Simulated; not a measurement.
# GaH3 (triplet): PBE, r2SCAN, PBE0, B3LYP, wB97M-V, B2PLYP over vertical spin and charge gaps, aug-cc-pVDZ

Aim: run GaH3 (triplet) with these functionals over vertical spin and charge gaps, and hold them against the top wave-function level at the same points.

Program: an electronic-structure code, Gaussian basis. Level of theory: aug-cc-pVDZ, all electrons in the functionals, frozen cores in the correlation of double hybrids and RPA. These are calculated values, not measurements.

The runs, in order: PBE, r2SCAN, PBE0, B3LYP, wB97M-V, B2PLYP, at charge 0, triplet; charge 0, singlet; charge 0, quintet; charge 1, doublet; charge 1, quartet.

12 further runs of the same task are left out: 5 for a known fault of the program, 1 that didn't finish, 6 set aside as unsound or not needed. Runs told in other sessions of the task aren't counted.

## Step 1: What is computed

The geometry is a PBE0/def2-TZVP stationary point (not a proven minimum). No spin-orbit coupling is included. The filled d shell of Ga may be among the frozen orbitals whatever the setting's name suggests.

4 atoms, charge 0, spin multiplicity 3.

Atoms are counted from 1 here; the program's logs count them from 0.

Bond lengths: Ga1–H2 1.585 Å, Ga1–H3 1.955 Å, Ga1–H4 1.955 Å, H3–H4 0.811 Å. Angles: H2–Ga1–H3 100.5°, H2–Ga1–H4 100.5°, H3–Ga1–H4 23.9°, Ga1–H3–H4 78.0°, Ga1–H4–H3 78.0°.

No dispersion term is added; wB97M-V holds VV10 nonlocal correlation. B3LYP takes the VWN-RPA correlation.

The geometry shown and the zero of energy belong to the point charge 0, triplet. The yardstick, FCI, and other wave-function levels (R restricted, U unrestricted, valence and pair active spaces) come from earlier runs.

## Step 2: PBE, charge 0, triplet

in.yaml

```yaml
crystal:
  periodic: [false, false, false]
  atoms:
    - {symbol: Ga, position_ang: [0.000000, 0.027726, -0.045695]}
    - {symbol: H, position_ang: [0.000000, -1.477599, -0.541473]}
    - {symbol: H, position_ang: [0.405418, -0.220158, 1.851181]}
    - {symbol: H, position_ang: [-0.405418, -0.220158, 1.851181]}
basis:
  gaussian: {orbitals: aug-cc-pVDZ}
magnetization: {spin_polarized: true, initial_magnetization: 2}
hamiltonian: {xc: {name: PBE}}
output: {orbitals: {seedname: orbitals}}
```

Run with:

```console
$ dft run in.yaml --threads 1 --pin off --events-out ev --progress --plain --max-ram 4160MiB --backend cpu
```

The program printed:

```text
Functional definition: PBE
  name "PBE"
  cite "Perdew, Burke & Ernzerhof, Phys. Rev. Lett. 77, 3865 (1996) doi:10.1103/PhysRevLett.77.3865"
  parent pbe
  parameter kappa = 0.804
  parameter beta = 0.06672455060314922
  exchange = pbe_x(kappa = kappa, mu = beta*pi^2/3)
  correlation = pbe_c(beta = beta)
640 factors; their error is unknown
mean field evaluation 1: about -52412.8802 eV, gradient 1.2e1 eV
mean field evaluation 2: about -52412.6806 eV, gradient 1.2e1 eV
mean field evaluation 4: about -52414.1938 eV, gradient 5.2e-1 eV
mean field evaluation 8: about -52414.1877 eV, gradient 1.2e-2 eV
mean field -52414.18768744 eV, -1926.1858699009 hartree, gradient 1.6e-5 eV, S^2 2.002347; 0 other end points of the search recorded, 0 dependent functions left out
reference -52414.18776267 eV, -1926.1858726655 hartree; 18, 16 occupied and 45, 47 virtual orbitals, 640 factors
Total energy: -52414.18776267 eV, -1926.1858726655 hartree
```

It took 1.1 s on 1 thread of AMD EPYC 7R13, shared host.

From the report: ⟨S²⟩ of the determinant 2.002 (pure triplet: 2.00).

## Step 3: PBE, charge 0, singlet

Edit in.yaml of step 2 so:

```diff
@@ -9,3 +9,3 @@
   gaussian: {orbitals: aug-cc-pVDZ}
-magnetization: {spin_polarized: true, initial_magnetization: 2}
+magnetization: {spin_polarized: true, initial_magnetization: 0}
 hamiltonian: {xc: {name: PBE}}
```

Same command.

The program printed, cut to the lines that bear on the results:

```text
Functional definition: PBE
  name "PBE"
  cite "Perdew, Burke & Ernzerhof, Phys. Rev. Lett. 77, 3865 (1996) doi:10.1103/PhysRevLett.77.3865"
  parent pbe
[...]
640 factors; their error is unknown
[...]
mean field -52415.16889507 eV, -1926.2219286164 hartree, gradient 1.5e-5 eV, S^2 0.000000; 4 other end points of the search recorded, 0 dependent functions left out
reference -52415.16895622 eV, -1926.2219308635 hartree; 17, 17 occupied and 46, 46 virtual orbitals, 640 factors
Total energy: -52415.16895622 eV, -1926.2219308635 hartree
```

It took 2.6 s on 1 thread of AMD EPYC 7R13, shared host.

From the report: ⟨S²⟩ of the determinant 0.000 (pure singlet: 0.00).

From charge 0, triplet: -0.981 eV.

## Step 4: PBE, charge 0, quintet

Edit in.yaml of step 3 so:

```diff
@@ -9,3 +9,3 @@
   gaussian: {orbitals: aug-cc-pVDZ}
-magnetization: {spin_polarized: true, initial_magnetization: 0}
+magnetization: {spin_polarized: true, initial_magnetization: 4}
 hamiltonian: {xc: {name: PBE}}
```

Launched as before.

The program printed, cut to the lines that bear on the results:

```text
Functional definition: PBE
  name "PBE"
  cite "Perdew, Burke & Ernzerhof, Phys. Rev. Lett. 77, 3865 (1996) doi:10.1103/PhysRevLett.77.3865"
  parent pbe
[...]
640 factors; their error is unknown
[...]
mean field -52406.98512298 eV, -1925.9211805391 hartree, gradient 8.8e-6 eV, S^2 6.001882; 3 other end points of the search recorded, 0 dependent functions left out
reference -52406.98522228 eV, -1925.9211841884 hartree; 19, 15 occupied and 44, 48 virtual orbitals, 640 factors
Total energy: -52406.98522228 eV, -1925.9211841884 hartree
```

It took 3.2 s on 1 thread of AMD EPYC 7R13, shared host.

From the report: ⟨S²⟩ of the determinant 6.002 (pure quintet: 6.00).

From charge 0, triplet: +7.203 eV.

## Step 5: PBE, charge 1, doublet

Edit in.yaml of step 4 so:

```diff
@@ -9,3 +9,4 @@
   gaussian: {orbitals: aug-cc-pVDZ}
-magnetization: {spin_polarized: true, initial_magnetization: 4}
+total_charge: 1
+magnetization: {spin_polarized: true, initial_magnetization: 1}
 hamiltonian: {xc: {name: PBE}}
```

Same command.

The program printed, cut to the lines that bear on the results:

```text
Functional definition: PBE
  name "PBE"
  cite "Perdew, Burke & Ernzerhof, Phys. Rev. Lett. 77, 3865 (1996) doi:10.1103/PhysRevLett.77.3865"
  parent pbe
[...]
640 factors; their error is unknown
[...]
mean field -52407.45835810 eV, -1925.9385716090 hartree, gradient 1.7e-5 eV, S^2 0.754095; 0 other end points of the search recorded, 0 dependent functions left out
reference -52407.45839036 eV, -1925.9385727946 hartree; 17, 16 occupied and 46, 47 virtual orbitals, 640 factors
Total energy: -52407.45839036 eV, -1925.9385727946 hartree
```

Wall time 1.2 s (1 thread of AMD EPYC 7R13, shared host).

From the report: ⟨S²⟩ of the determinant 0.754 (pure doublet: 0.75).

From charge 0, triplet: +6.729 eV.

## Step 6: PBE, charge 1, quartet

Edit in.yaml of step 5 so:

```diff
@@ -10,3 +10,3 @@
 total_charge: 1
-magnetization: {spin_polarized: true, initial_magnetization: 1}
+magnetization: {spin_polarized: true, initial_magnetization: 3}
 hamiltonian: {xc: {name: PBE}}
```

The command is unchanged.

The program printed, cut to the lines that bear on the results:

```text
Functional definition: PBE
  name "PBE"
  cite "Perdew, Burke & Ernzerhof, Phys. Rev. Lett. 77, 3865 (1996) doi:10.1103/PhysRevLett.77.3865"
  parent pbe
[...]
640 factors; their error is unknown
[...]
mean field -52401.70657694 eV, -1925.7271975500 hartree, gradient 2.5e-5 eV, S^2 3.751883; 0 other end points of the search recorded, 0 dependent functions left out
reference -52401.70661252 eV, -1925.7271988575 hartree; 18, 15 occupied and 45, 48 virtual orbitals, 640 factors
Total energy: -52401.70661252 eV, -1925.7271988575 hartree
```

It took 1.2 s on 1 thread of AMD EPYC 7R13, shared host.

From the report: ⟨S²⟩ of the determinant 3.752 (pure quartet: 3.75).

From charge 0, triplet: +12.481 eV.

## Step 7: r2SCAN, charge 0, triplet

Edit in.yaml of step 6 so:

```diff
@@ -9,5 +9,4 @@
   gaussian: {orbitals: aug-cc-pVDZ}
-total_charge: 1
-magnetization: {spin_polarized: true, initial_magnetization: 3}
-hamiltonian: {xc: {name: PBE}}
-output: {orbitals: {seedname: orbitals}}
+magnetization: {spin_polarized: true, initial_magnetization: 2}
+hamiltonian: {xc: {name: r2SCAN}}
+output: {forces: true}
```

Same command.

The program printed:

```text
Functional definition: r2SCAN
  name "r2SCAN"
  cite "Furness, Kaplan, Ning, Perdew & Sun, J. Phys. Chem. Lett. 11, 8208 (2020) doi:10.1021/acs.jpclett.0c02405"
  cite "Furness, Kaplan, Ning, Perdew & Sun, J. Phys. Chem. Lett. 11, 9248 (2020) doi:10.1021/acs.jpclett.0c03077"
  parent r2scan
  parameter k0 = 0.174
  parameter k1 = 0.065
  parameter a1 = 4.9479
  exchange = r2scan_x(k0 = k0, k1 = k1, a1 = a1)
  correlation = r2scan_c
640 factors; their error is unknown
mean field evaluation 1: about -52421.0722 eV, gradient 1.0e1 eV
mean field evaluation 2: about -52421.3043 eV, gradient 8.8e0 eV
mean field evaluation 4: about -52422.0411 eV, gradient 3.1e-1 eV
mean field evaluation 8: about -52422.0312 eV, gradient 3.6e-2 eV
mean field evaluation 16: about -52422.0312 eV, gradient 3.5e-5 eV
mean field -52422.03123844 eV, -1926.4741150837 hartree, gradient 3.5e-5 eV, S^2 2.005635; 0 other end points of the search recorded, 0 dependent functions left out
the calculation of the forces begins
reference -52422.03126486 eV, -1926.4741160544 hartree; 18, 16 occupied and 45, 47 virtual orbitals, 640 factors
Total energy: -52422.03126486 eV, -1926.4741160544 hartree
Atom 0 at     0.000000     0.027726    -0.045695 Å, force    -0.000000    -0.074603     0.073660 eV/Å
Atom 1 at     0.000000    -1.477599    -0.541473 Å, force     0.000000     0.059923     0.016002 eV/Å
Atom 2 at     0.405418    -0.220158     1.851181 Å, force     0.366207     0.007340    -0.044831 eV/Å
Atom 3 at    -0.405418    -0.220158     1.851181 Å, force    -0.366207     0.007340    -0.044831 eV/Å
Dipole moment:    -0.000000     0.058602     0.114777 e Å
```

It took 2.7 s on 1 thread of AMD EPYC 7R13, shared host.

From the report: ⟨S²⟩ of the determinant 2.006 (pure triplet: 2.00).

## Step 8: r2SCAN, charge 0, singlet

Edit in.yaml of step 7 so:

```diff
@@ -9,4 +9,3 @@
   gaussian: {orbitals: aug-cc-pVDZ}
-magnetization: {spin_polarized: true, initial_magnetization: 2}
+magnetization: {spin_polarized: true, initial_magnetization: 0}
 hamiltonian: {xc: {name: r2SCAN}}
-output: {forces: true}
```

Same command.

The program printed, cut to the lines that bear on the results:

```text
Functional definition: r2SCAN
  name "r2SCAN"
  cite "Furness, Kaplan, Ning, Perdew & Sun, J. Phys. Chem. Lett. 11, 8208 (2020) doi:10.1021/acs.jpclett.0c02405"
  cite "Furness, Kaplan, Ning, Perdew & Sun, J. Phys. Chem. Lett. 11, 9248 (2020) doi:10.1021/acs.jpclett.0c03077"
  parent r2scan
[...]
640 factors; their error is unknown
[...]
mean field -52422.78335217 eV, -1926.5017547534 hartree, gradient 1.5e-5 eV, S^2 0.106815; 7 other end points of the search recorded, 0 dependent functions left out
reference -52422.78337792 eV, -1926.5017556997 hartree; 17, 17 occupied and 46, 46 virtual orbitals, 640 factors
Total energy: -52422.78337792 eV, -1926.5017556997 hartree
```

Run time: 11 s. Hardware: 1 thread of AMD EPYC 7R13, shared host.

From the report: ⟨S²⟩ of the determinant 0.107 (pure singlet: 0.00).

From charge 0, triplet: -0.752 eV.

## Step 9: r2SCAN, charge 0, quintet

Edit in.yaml of step 8 so:

```diff
@@ -9,3 +9,4 @@
   gaussian: {orbitals: aug-cc-pVDZ}
-magnetization: {spin_polarized: true, initial_magnetization: 0}
+magnetization: {spin_polarized: true, initial_magnetization: 4}
 hamiltonian: {xc: {name: r2SCAN}}
+output: {forces: true}
```

The command is unchanged.

The program printed:

```text
Functional definition: r2SCAN
  name "r2SCAN"
  cite "Furness, Kaplan, Ning, Perdew & Sun, J. Phys. Chem. Lett. 11, 8208 (2020) doi:10.1021/acs.jpclett.0c02405"
  cite "Furness, Kaplan, Ning, Perdew & Sun, J. Phys. Chem. Lett. 11, 9248 (2020) doi:10.1021/acs.jpclett.0c03077"
  parent r2scan
  parameter k0 = 0.174
  parameter k1 = 0.065
  parameter a1 = 4.9479
  exchange = r2scan_x(k0 = k0, k1 = k1, a1 = a1)
  correlation = r2scan_c
640 factors; their error is unknown
mean field evaluation 1: about -52413.8216 eV, gradient 1.1e1 eV
mean field evaluation 2: about -52411.7629 eV, gradient 1.6e1 eV
mean field evaluation 4: about -52414.9148 eV, gradient 6.8e-1 eV
mean field evaluation 8: about -52414.9132 eV, gradient 2.6e-2 eV
mean field -52414.91319568 eV, -1926.2125318371 hartree, gradient 5.6e-5 eV, S^2 6.003901; 0 other end points of the search recorded, 0 dependent functions left out
the calculation of the forces begins
reference -52414.91325054 eV, -1926.2125338530 hartree; 19, 15 occupied and 44, 48 virtual orbitals, 640 factors
Total energy: -52414.91325054 eV, -1926.2125338530 hartree
Atom 0 at     0.000000     0.027726    -0.045695 Å, force     0.000000     3.100977    -0.967529 eV/Å
Atom 1 at     0.000000    -1.477599    -0.541473 Å, force    -0.000000    -2.823795    -0.885952 eV/Å
Atom 2 at     0.405418    -0.220158     1.851181 Å, force     0.392584    -0.138591     0.926740 eV/Å
Atom 3 at    -0.405418    -0.220158     1.851181 Å, force    -0.392584    -0.138591     0.926740 eV/Å
Dipole moment:    -0.000000    -0.241195     0.338644 e Å
```

It took 2.8 s on 1 thread of AMD EPYC 7R13, shared host.

From the report: ⟨S²⟩ of the determinant 6.004 (pure quintet: 6.00).

From charge 0, triplet: +7.118 eV.

## Step 10: r2SCAN, charge 1, doublet

Edit in.yaml of step 9 so:

```diff
@@ -9,4 +9,4 @@
   gaussian: {orbitals: aug-cc-pVDZ}
-magnetization: {spin_polarized: true, initial_magnetization: 4}
+total_charge: 1
+magnetization: {spin_polarized: true, initial_magnetization: 1}
 hamiltonian: {xc: {name: r2SCAN}}
-output: {forces: true}
```

The command is unchanged.

The program printed, cut to the lines that bear on the results:

```text
Functional definition: r2SCAN
  name "r2SCAN"
  cite "Furness, Kaplan, Ning, Perdew & Sun, J. Phys. Chem. Lett. 11, 8208 (2020) doi:10.1021/acs.jpclett.0c02405"
  cite "Furness, Kaplan, Ning, Perdew & Sun, J. Phys. Chem. Lett. 11, 9248 (2020) doi:10.1021/acs.jpclett.0c03077"
  parent r2scan
[...]
640 factors; their error is unknown
[...]
mean field -52415.16595507 eV, -1926.2218205733 hartree, gradient 7.1e-5 eV, S^2 0.759924; 0 other end points of the search recorded, 0 dependent functions left out
reference -52415.16596562 eV, -1926.2218209611 hartree; 17, 16 occupied and 46, 47 virtual orbitals, 640 factors
Total energy: -52415.16596562 eV, -1926.2218209611 hartree
```

Run time: 2.8 s. Hardware: 1 thread of AMD EPYC 7R13, shared host.

From the report: ⟨S²⟩ of the determinant 0.760 (pure doublet: 0.75).

From charge 0, triplet: +6.865 eV.

## Step 11: r2SCAN, charge 1, quartet

Edit in.yaml of step 10 so:

```diff
@@ -10,3 +10,4 @@
 total_charge: 1
-magnetization: {spin_polarized: true, initial_magnetization: 1}
+magnetization: {spin_polarized: true, initial_magnetization: 3}
 hamiltonian: {xc: {name: r2SCAN}}
+output: {forces: true}
```

Same command.

The program printed:

```text
Functional definition: r2SCAN
  name "r2SCAN"
  cite "Furness, Kaplan, Ning, Perdew & Sun, J. Phys. Chem. Lett. 11, 8208 (2020) doi:10.1021/acs.jpclett.0c02405"
  cite "Furness, Kaplan, Ning, Perdew & Sun, J. Phys. Chem. Lett. 11, 9248 (2020) doi:10.1021/acs.jpclett.0c03077"
  parent r2scan
  parameter k0 = 0.174
  parameter k1 = 0.065
  parameter a1 = 4.9479
  exchange = r2scan_x(k0 = k0, k1 = k1, a1 = a1)
  correlation = r2scan_c
640 factors; their error is unknown
mean field evaluation 1: about -52407.7943 eV, gradient 1.3e1 eV
mean field evaluation 2: about -52403.4687 eV, gradient 2.1e1 eV
mean field evaluation 4: about -52409.6190 eV, gradient 8.4e-1 eV
mean field evaluation 8: about -52409.6282 eV, gradient 3.1e-2 eV
mean field evaluation 16: about -52409.6213 eV, gradient 3.9e-5 eV
mean field -52409.62134678 eV, -1926.0180599769 hartree, gradient 3.9e-5 eV, S^2 3.753405; 0 other end points of the search recorded, 0 dependent functions left out
the calculation of the forces begins
reference -52409.62135931 eV, -1926.0180604373 hartree; 18, 15 occupied and 45, 48 virtual orbitals, 640 factors
Total energy: -52409.62135931 eV, -1926.0180604373 hartree
Atom 0 at     0.000000     0.027726    -0.045695 Å, force    -0.000000     3.771693     1.707161 eV/Å
Atom 1 at     0.000000    -1.477599    -0.541473 Å, force    -0.000000    -3.503692    -0.640595 eV/Å
Atom 2 at     0.405418    -0.220158     1.851181 Å, force     1.333183    -0.134000    -0.533283 eV/Å
Atom 3 at    -0.405418    -0.220158     1.851181 Å, force    -1.333183    -0.134000    -0.533283 eV/Å
Dipole moment:    -0.000000    -0.384018     0.185132 e Å
```

Run time: 2.6 s. Hardware: 1 thread of AMD EPYC 7R13, shared host.

From the report: ⟨S²⟩ of the determinant 3.753 (pure quartet: 3.75).

From charge 0, triplet: +12.410 eV.

## Step 12: PBE0, charge 0, triplet

Edit in.yaml of step 11 so:

```diff
@@ -9,5 +9,4 @@
   gaussian: {orbitals: aug-cc-pVDZ}
-total_charge: 1
-magnetization: {spin_polarized: true, initial_magnetization: 3}
-hamiltonian: {xc: {name: r2SCAN}}
-output: {forces: true}
+magnetization: {spin_polarized: true, initial_magnetization: 2}
+hamiltonian: {xc: {name: PBE0}}
+output: {forces: true, orbitals: {seedname: orbitals}}
```

The command is unchanged.

The program printed:

```text
Functional definition: PBE0
  name "PBE0"
  cite "Adamo & Barone, J. Chem. Phys. 110, 6158 (1999) doi:10.1063/1.478522"
  cite "Perdew, Burke & Ernzerhof, Phys. Rev. Lett. 77, 3865 (1996) doi:10.1103/PhysRevLett.77.3865"
  parent pbe
  parameter a = 0.25
  parameter kappa = 0.804
  parameter beta = 0.06672455060314922
  exchange = (1 - a)*pbe_x(kappa = kappa, mu = beta*pi^2/3) + a*exact_x
  correlation = pbe_c(beta = beta)
659 factors; integrals over basis functions are off by at most 1.4e-3 eV
mean field evaluation 1: about -52414.6434 eV, gradient 8.3e0 eV
mean field evaluation 2: about -52415.1058 eV, gradient 5.1e0 eV
mean field evaluation 4: about -52415.3490 eV, gradient 7.7e-1 eV
mean field evaluation 8: about -52415.3639 eV, gradient 7.0e-2 eV
mean field evaluation 16: about -52415.3640 eV, gradient 7.6e-5 eV
mean field -52415.36400741 eV, -1926.2290988626 hartree, gradient 7.6e-5 eV, S^2 2.003632; 0 other end points of the search recorded, 0 dependent functions left out
the calculation of the forces begins
reference -52415.36406021 eV, -1926.2291008030 hartree; 18, 16 occupied and 45, 47 virtual orbitals, 659 factors
Total energy: -52415.36406021 eV, -1926.2291008030 hartree
Atom 0 at     0.000000     0.027726    -0.045695 Å, force     0.000000     0.020642    -0.013042 eV/Å
Atom 1 at     0.000000    -1.477599    -0.541473 Å, force    -0.000000    -0.016387    -0.002621 eV/Å
Atom 2 at     0.405418    -0.220158     1.851181 Å, force     0.316414    -0.002127     0.007832 eV/Å
Atom 3 at    -0.405418    -0.220158     1.851181 Å, force    -0.316414    -0.002127     0.007832 eV/Å
Dipole moment:    -0.000000     0.053003     0.116233 e Å
```

It took 2.1 s on 1 thread of AMD EPYC 7R13, shared host.

From the report: ⟨S²⟩ of the determinant 2.004 (pure triplet: 2.00).

## Step 13: PBE0, charge 0, singlet

Edit in.yaml of step 12 so:

```diff
@@ -9,4 +9,4 @@
   gaussian: {orbitals: aug-cc-pVDZ}
-magnetization: {spin_polarized: true, initial_magnetization: 2}
+magnetization: {spin_polarized: true, initial_magnetization: 0}
 hamiltonian: {xc: {name: PBE0}}
-output: {forces: true, orbitals: {seedname: orbitals}}
+output: {orbitals: {seedname: orbitals}}
```

The command is unchanged.

The program printed, cut to the lines that bear on the results:

```text
Functional definition: PBE0
  name "PBE0"
  cite "Adamo & Barone, J. Chem. Phys. 110, 6158 (1999) doi:10.1063/1.478522"
  cite "Perdew, Burke & Ernzerhof, Phys. Rev. Lett. 77, 3865 (1996) doi:10.1103/PhysRevLett.77.3865"
  parent pbe
[...]
659 factors; integrals over basis functions are off by at most 1.4e-3 eV
[...]
mean field -52416.27620823 eV, -1926.2626216243 hartree, gradient 1.2e-6 eV, S^2 0.000000; 1 other end points of the search recorded, 0 dependent functions left out
reference -52416.27625186 eV, -1926.2626232279 hartree; 17, 17 occupied and 46, 46 virtual orbitals, 659 factors
Total energy: -52416.27625186 eV, -1926.2626232279 hartree
```

Wall time 2.8 s (1 thread of AMD EPYC 7R13, shared host).

From the report: ⟨S²⟩ of the determinant 0.000 (pure singlet: 0.00).

From charge 0, triplet: -0.912 eV.

## Step 14: PBE0, charge 0, quintet

Edit in.yaml of step 13 so:

```diff
@@ -9,4 +9,4 @@
   gaussian: {orbitals: aug-cc-pVDZ}
-magnetization: {spin_polarized: true, initial_magnetization: 0}
+magnetization: {spin_polarized: true, initial_magnetization: 4}
 hamiltonian: {xc: {name: PBE0}}
-output: {orbitals: {seedname: orbitals}}
+output: {forces: true, orbitals: {seedname: orbitals}}
```

The command is unchanged.

The program printed:

```text
Functional definition: PBE0
  name "PBE0"
  cite "Adamo & Barone, J. Chem. Phys. 110, 6158 (1999) doi:10.1063/1.478522"
  cite "Perdew, Burke & Ernzerhof, Phys. Rev. Lett. 77, 3865 (1996) doi:10.1103/PhysRevLett.77.3865"
  parent pbe
  parameter a = 0.25
  parameter kappa = 0.804
  parameter beta = 0.06672455060314922
  exchange = (1 - a)*pbe_x(kappa = kappa, mu = beta*pi^2/3) + a*exact_x
  correlation = pbe_c(beta = beta)
659 factors; integrals over basis functions are off by at most 1.4e-3 eV
mean field evaluation 1: about -52407.3672 eV, gradient 8.4e0 eV
mean field evaluation 2: about -52407.5065 eV, gradient 7.3e0 eV
mean field evaluation 4: about -52408.1785 eV, gradient 3.9e-1 eV
mean field evaluation 8: about -52408.1998 eV, gradient 3.7e-2 eV
mean field evaluation 16: about -52408.1998 eV, gradient 6.1e-5 eV
mean field -52408.19982842 eV, -1925.9658201408 hartree, gradient 6.1e-5 eV, S^2 6.002233; 0 other end points of the search recorded, 0 dependent functions left out
the calculation of the forces begins
reference -52408.19989720 eV, -1925.9658226683 hartree; 19, 15 occupied and 44, 48 virtual orbitals, 659 factors
Total energy: -52408.19989720 eV, -1925.9658226683 hartree
Atom 0 at     0.000000     0.027726    -0.045695 Å, force     0.000000     3.301767    -0.840388 eV/Å
Atom 1 at     0.000000    -1.477599    -0.541473 Å, force    -0.000000    -3.045258    -0.979386 eV/Å
Atom 2 at     0.405418    -0.220158     1.851181 Å, force     0.339383    -0.128254     0.909887 eV/Å
Atom 3 at    -0.405418    -0.220158     1.851181 Å, force    -0.339383    -0.128254     0.909887 eV/Å
Dipole moment:    -0.000000    -0.240535     0.331784 e Å
```

It took 2.1 s on 1 thread of AMD EPYC 7R13, shared host.

From the report: ⟨S²⟩ of the determinant 6.002 (pure quintet: 6.00).

From charge 0, triplet: +7.164 eV.

(Part 1 of 3 ends here.)
